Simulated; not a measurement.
# C₉H₁₇HfNO: single points with varied inputs, part 2 of 2

Gaussian basis; the settings change from run to run. Earlier steps stand in the parts before.

### 8 wB97X/def2-SVPD

This run has unrestricted orbitals, relativity set to scalar, high accuracy.

Input file in.yaml:

```yaml
crystal:
  periodic: [false, false, false]
  atoms:
    - {symbol: C, position_ang: [2.355845, 1.785040, 1.764407]}
    - {symbol: O, position_ang: [1.271175, 1.156240, 1.179032]}
    - {symbol: Hf, position_ang: [-0.016418, -0.031414, 0.375175]}
    - {symbol: C, position_ang: [-1.851328, 0.370619, 1.617599]}
    - {symbol: N, position_ang: [-0.544412, 0.775127, -1.429286]}
    - {symbol: C, position_ang: [-0.862726, 0.287669, -2.742233]}
    - {symbol: C, position_ang: [-0.644693, 2.219478, -1.377859]}
    - {symbol: C, position_ang: [-0.607215, -2.438996, 0.931619]}
    - {symbol: C, position_ang: [0.694552, -2.208033, 1.427407]}
    - {symbol: C, position_ang: [1.552520, -2.001803, 0.326102]}
    - {symbol: C, position_ang: [0.780223, -2.102768, -0.851050]}
    - {symbol: C, position_ang: [-0.552850, -2.376746, -0.475716]}
    - {symbol: H, position_ang: [2.780457, 2.538687, 1.090723]}
    - {symbol: H, position_ang: [2.056851, 2.288535, 2.690781]}
    - {symbol: H, position_ang: [3.147339, 1.066139, 2.010360]}
    - {symbol: H, position_ang: [-2.750527, -0.124947, 1.236406]}
    - {symbol: H, position_ang: [-1.732492, 0.070514, 2.665468]}
    - {symbol: H, position_ang: [-2.054188, 1.449615, 1.615566]}
    - {symbol: H, position_ang: [-1.886156, 0.563856, -3.038779]}
    - {symbol: H, position_ang: [-0.787940, -0.799054, -2.790094]}
    - {symbol: H, position_ang: [-0.187473, 0.704956, -3.505894]}
    - {symbol: H, position_ang: [-1.664763, 2.562985, -1.604330]}
    - {symbol: H, position_ang: [-0.388609, 2.603925, -0.384156]}
    - {symbol: H, position_ang: [0.035731, 2.701166, -2.096487]}
    - {symbol: H, position_ang: [-1.489280, -2.619396, 1.526429]}
    - {symbol: H, position_ang: [0.980075, -2.174059, 2.469297]}
    - {symbol: H, position_ang: [2.610334, -1.787335, 0.375369]}
    - {symbol: H, position_ang: [1.147136, -1.982082, -1.859678]}
    - {symbol: H, position_ang: [-1.391168, -2.497917, -1.146189]}
basis:
  gaussian: {orbitals: def2-SVPD}
magnetization: {spin_polarized: true, initial_magnetization: 0}
hamiltonian: {xc: {name: wB97X}, pseudopotentials: {relativity: scalar}}
accuracy: high
output: {forces: true}
```

The run is started by

```
$ dft run in.yaml --threads 11 --pin off --events-out ev --progress --plain --max-ram 174080MiB --backend cuda --devices 0, --max-vram 75GiB
```

The log of the run (excerpt; [...] marks lines left out):

```text
Functional definition: wB97X
  name "wB97X"
  cite "Chai & Head-Gordon, J. Chem. Phys. 128, 084106 (2008) doi:10.1063/1.2834918"
  cite "Becke, J. Chem. Phys. 107, 8554 (1997) doi:10.1063/1.475007"
[...]
  # The coefficients of nought are those of the uniform gas.
[...]
      + exact_x_lr(omega)
[...]
      + integral(e_c_pw_opposite_spin*poly(b97_u_opposite, 1, cos1, cos2, cos3, cos4))
8056 factors; integrals over basis functions are off by at most 2.1e-8 eV
1151 factors; integrals over basis functions are off by at most 2.4e-9 eV
[...]
mean field -14450.63410752 eV, -531.0510084598 hartree, gradient 2.4e-8 eV, S^2 0.000000; 0 other end points of the search recorded, 0 dependent functions left out
[...]
reference -14450.63409989 eV, -531.0510081794 hartree; 49, 49 occupied and 345, 345 virtual orbitals, 8056 factors
Total energy: -14450.63409989 eV, -531.0510081794 hartree
[...]
Atom 19 at    -0.787940    -0.799054    -2.790094 Å, force     0.009131    -0.247831    -0.030441 eV/Å
Atom 20 at    -0.187473     0.704956    -3.505894 Å, force     0.131492     0.067836    -0.130315 eV/Å
Atom 21 at    -1.664763     2.562985    -1.604330 Å, force    -0.190566     0.061436    -0.036769 eV/Å
Atom 22 at    -0.388609     2.603925    -0.384156 Å, force     0.051663     0.095977     0.194781 eV/Å
Atom 23 at     0.035731     2.701166    -2.096487 Å, force     0.127470     0.083440    -0.124696 eV/Å
Atom 24 at    -1.489280    -2.619396     1.526429 Å, force    -0.272911    -0.052111     0.182210 eV/Å
Atom 25 at     0.980075    -2.174059     2.469297 Å, force     0.084663     0.001397     0.308101 eV/Å
Atom 26 at     2.610334    -1.787335     0.375369 Å, force     0.318385     0.054501     0.012893 eV/Å
Atom 27 at     1.147136    -1.982082    -1.859678 Å, force     0.112591     0.033415    -0.306673 eV/Å
Atom 28 at    -1.391168    -2.497917    -1.146189 Å, force    -0.252680    -0.038452    -0.200849 eV/Å
Dipole moment:     0.322186    -0.028530    -0.107548 e Å
```

Run time: 30 s. Hardware: 1 × H100 with 11 threads of AMD EPYC 7R13, shared host; peak host memory 3.1 GiB.

Largest force 0.390 eV/Å, dipole 1.64 D, ⟨S²⟩ 0.000.

### 9 B2PLYP/def2-SVPD

Options: charge +1, multiplicity 2, finite nuclei, relativity set to scalar, the search for lower states set to off.

in.yaml, as its differences from that of step 8:

```diff
@@ -33,6 +33,7 @@
 basis:
-  gaussian: {orbitals: def2-SVPD}
-magnetization: {spin_polarized: true, initial_magnetization: 0}
-hamiltonian: {xc: {name: wB97X}, pseudopotentials: {relativity: scalar}}
-accuracy: high
+  gaussian: {orbitals: def2-SVPD, nuclear_model: gaussian}
+total_charge: 1
+magnetization: {spin_polarized: true, initial_magnetization: 1}
+hamiltonian: {xc: {name: B2PLYP}, pseudopotentials: {relativity: scalar}}
+scf: {lower_state_search: off}
 output: {forces: true}
```

Launched as before.

The log of the run (excerpt; [...] marks lines left out):

```text
Functional definition: B2PLYP
  name "B2PLYP"
  cite "Grimme, J. Chem. Phys. 124, 034108 (2006) doi:10.1063/1.2148954"
  cite "Becke, Phys. Rev. A 38, 3098 (1988) doi:10.1103/PhysRevA.38.3098"
  cite "Lee, Yang & Parr, Phys. Rev. B 37, 785 (1988) doi:10.1103/PhysRevB.37.785"
[...]
3898 factors; integrals over basis functions are off by at most 1.2e-3 eV
[...]
mean field -14411.21160106 eV, -529.6022580687 hartree, gradient 2.6e-6 eV, S^2 0.757974; 0 other end points of the search recorded, 0 dependent functions left out
11 core orbitals not correlated: weight in the atoms' cores, before any rotation towards them, 1.000 or more for the frozen orbitals, at most 0.000 for the correlated occupied ones
reference -14411.21187361 eV, -529.6022680849 hartree; 38, 37 occupied and 345, 346 virtual orbitals, 3898 factors
second order -64.10156738 eV of doubles, -0.00000000 eV of singles
[...]
Atom 20 at    -0.187473     0.704956    -3.505894 Å, force     0.078824     0.225759     0.108543 eV/Å
Atom 21 at    -1.664763     2.562985    -1.604330 Å, force    -0.118431    -0.166952    -0.182960 eV/Å
Atom 22 at    -0.388609     2.603925    -0.384156 Å, force     0.048576    -0.043049     0.085412 eV/Å
Atom 23 at     0.035731     2.701166    -2.096487 Å, force     0.036635    -0.172173    -0.173003 eV/Å
Atom 24 at    -1.489280    -2.619396     1.526429 Å, force    -0.205300    -0.107940     0.140627 eV/Å
Atom 25 at     0.980075    -2.174059     2.469297 Å, force     0.078199    -0.039200     0.249808 eV/Å
Atom 26 at     2.610334    -1.787335     0.375369 Å, force     0.263922    -0.008264     0.011133 eV/Å
Atom 27 at     1.147136    -1.982082    -1.859678 Å, force     0.161020    -0.088816    -0.265821 eV/Å
Atom 28 at    -1.391168    -2.497917    -1.146189 Å, force    -0.227846    -0.147665    -0.153108 eV/Å
Dipole moment:    -0.094909     0.650212    -1.121918 e Å
Checks for a lower state left out: starts, cluster_reference, orbital_swaps, neighbouring_geometries, increment
```

It took 21 s on 1 × H100 with 11 threads of AMD EPYC 7R13, shared host; peak host memory 4.8 GiB.

Largest force 4.386 eV/Å, ⟨S²⟩ 0.758.

### 10 B2PLYP/def2-mTZVPP

Options: multiplicity 3, relativity set to none, the search for lower states set to off.

in.yaml, as its differences from that of step 9:

```diff
@@ -33,6 +33,5 @@
 basis:
-  gaussian: {orbitals: def2-SVPD, nuclear_model: gaussian}
-total_charge: 1
-magnetization: {spin_polarized: true, initial_magnetization: 1}
-hamiltonian: {xc: {name: B2PLYP}, pseudopotentials: {relativity: scalar}}
+  gaussian: {orbitals: def2-mTZVPP}
+magnetization: {spin_polarized: true, initial_magnetization: 2}
+hamiltonian: {xc: {name: B2PLYP}, pseudopotentials: {relativity: none}}
 scf: {lower_state_search: off}
```

The command is unchanged.

The log of the run (excerpt; [...] marks lines left out):

```text
Functional definition: B2PLYP
  name "B2PLYP"
  cite "Grimme, J. Chem. Phys. 124, 034108 (2006) doi:10.1063/1.2148954"
  cite "Becke, Phys. Rev. A 38, 3098 (1988) doi:10.1103/PhysRevA.38.3098"
  cite "Lee, Yang & Parr, Phys. Rev. B 37, 785 (1988) doi:10.1103/PhysRevB.37.785"
[...]
3236 factors; integrals over basis functions are off by at most 1.3e-3 eV
[...]
mean field -14421.55342976 eV, -529.9823132636 hartree, gradient 7.4e-6 eV, S^2 2.011197; 0 other end points of the search recorded, 0 dependent functions left out
11 core orbitals not correlated: weight in the atoms' cores, before any rotation towards them, 1.000 or more for the frozen orbitals, at most 0.000 for the correlated occupied ones
reference -14421.55368451 eV, -529.9823226257 hartree; 39, 37 occupied and 290, 292 virtual orbitals, 3236 factors
second order -65.17770952 eV of doubles, -0.00000000 eV of singles
[...]
Atom 20 at    -0.187473     0.704956    -3.505894 Å, force    -0.034934     0.097342     0.264024 eV/Å
Atom 21 at    -1.664763     2.562985    -1.604330 Å, force     0.038339    -0.216957    -0.097210 eV/Å
Atom 22 at    -0.388609     2.603925    -0.384156 Å, force    -0.018393    -0.201676    -0.147931 eV/Å
Atom 23 at     0.035731     2.701166    -2.096487 Å, force    -0.094462    -0.296476    -0.008846 eV/Å
Atom 24 at    -1.489280    -2.619396     1.526429 Å, force     0.066752     0.005317    -0.021109 eV/Å
Atom 25 at     0.980075    -2.174059     2.469297 Å, force    -0.038489    -0.040707    -0.050182 eV/Å
Atom 26 at     2.610334    -1.787335     0.375369 Å, force    -0.055568    -0.025369     0.012906 eV/Å
Atom 27 at     1.147136    -1.982082    -1.859678 Å, force     0.063563    -0.241320     0.039679 eV/Å
Atom 28 at    -1.391168    -2.497917    -1.146189 Å, force     0.017226    -0.139548     0.063570 eV/Å
Dipole moment:     0.096262     0.842102    -1.103062 e Å
Checks for a lower state left out: starts, cluster_reference, orbital_swaps, neighbouring_geometries, increment
```

Run time: 21 s. Hardware: 1 × H100 with 11 threads of AMD EPYC 7R13, shared host; peak host memory 3.3 GiB.

Largest force 6.302 eV/Å, dipole 6.68 D, ⟨S²⟩ 2.011.

### 11 All runs side by side

```tsv
level	charge	multiplicity	geometry	functions	energy (eV)	time
BLYP/ANO-RCC-VTZP	0	1	shaken	672	-423526.130	18 s
B3LYP/ANO-RCC-VTZP	0	3	scaled	672	-423459.829	34 s
LC-wPBE/def2-TZVP	0	1	relaxed	483	-14454.288	10 s
HSE06/def2-mTZVP	0	1	relaxed	301	-14444.279	9 s
B97M-V/def2-SVPD	-1	2	relaxed	394	-14446.609	28 s
MP2/def2-TZVPD	0	1	relaxed, point charge	606	-14423.122	15 s
wB97X/def2-SVPD	0	1	relaxed	394	-14450.634	30 s
B2PLYP/def2-SVPD	1	2	relaxed	394	-14428.519	21 s
B2PLYP/def2-mTZVPP	0	3	relaxed	340	-14439.152	21 s
```

### 12 What came out

The summary covers parts 1 to 2.

```
                                         quantity                     value
                                             runs                         9
                                         quickest     HSE06/def2-mTZVP, 9 s
                                          slowest  B3LYP/ANO-RCC-VTZP, 34 s
spread of total energies, same state and geometry                   10.0 eV
                  dipole, same state and geometry            1.64 to 1.69 D
```

**Reading.** Run time spans a factor of 4, from HSE06/def2-mTZVP to B3LYP/ANO-RCC-VTZP. The jobs differ in tasks and options as well as level. Total energies at one charge and spin differ by 10 eV between levels, so only differences within one level mean anything. Some of these runs are scalar-relativistic and others not, which shifts the totals of all-electron atoms past neon by several eV an atom and more; core potentials, where a basis has them, take the core out of the total altogether. At the PBE0-D4/def2-TZVP geometry and in the same state, the sound runs without point charges leave forces up to 0.39 eV/Å (wB97X/def2-SVPD), against 21.9 eV/Å where the atoms were moved.
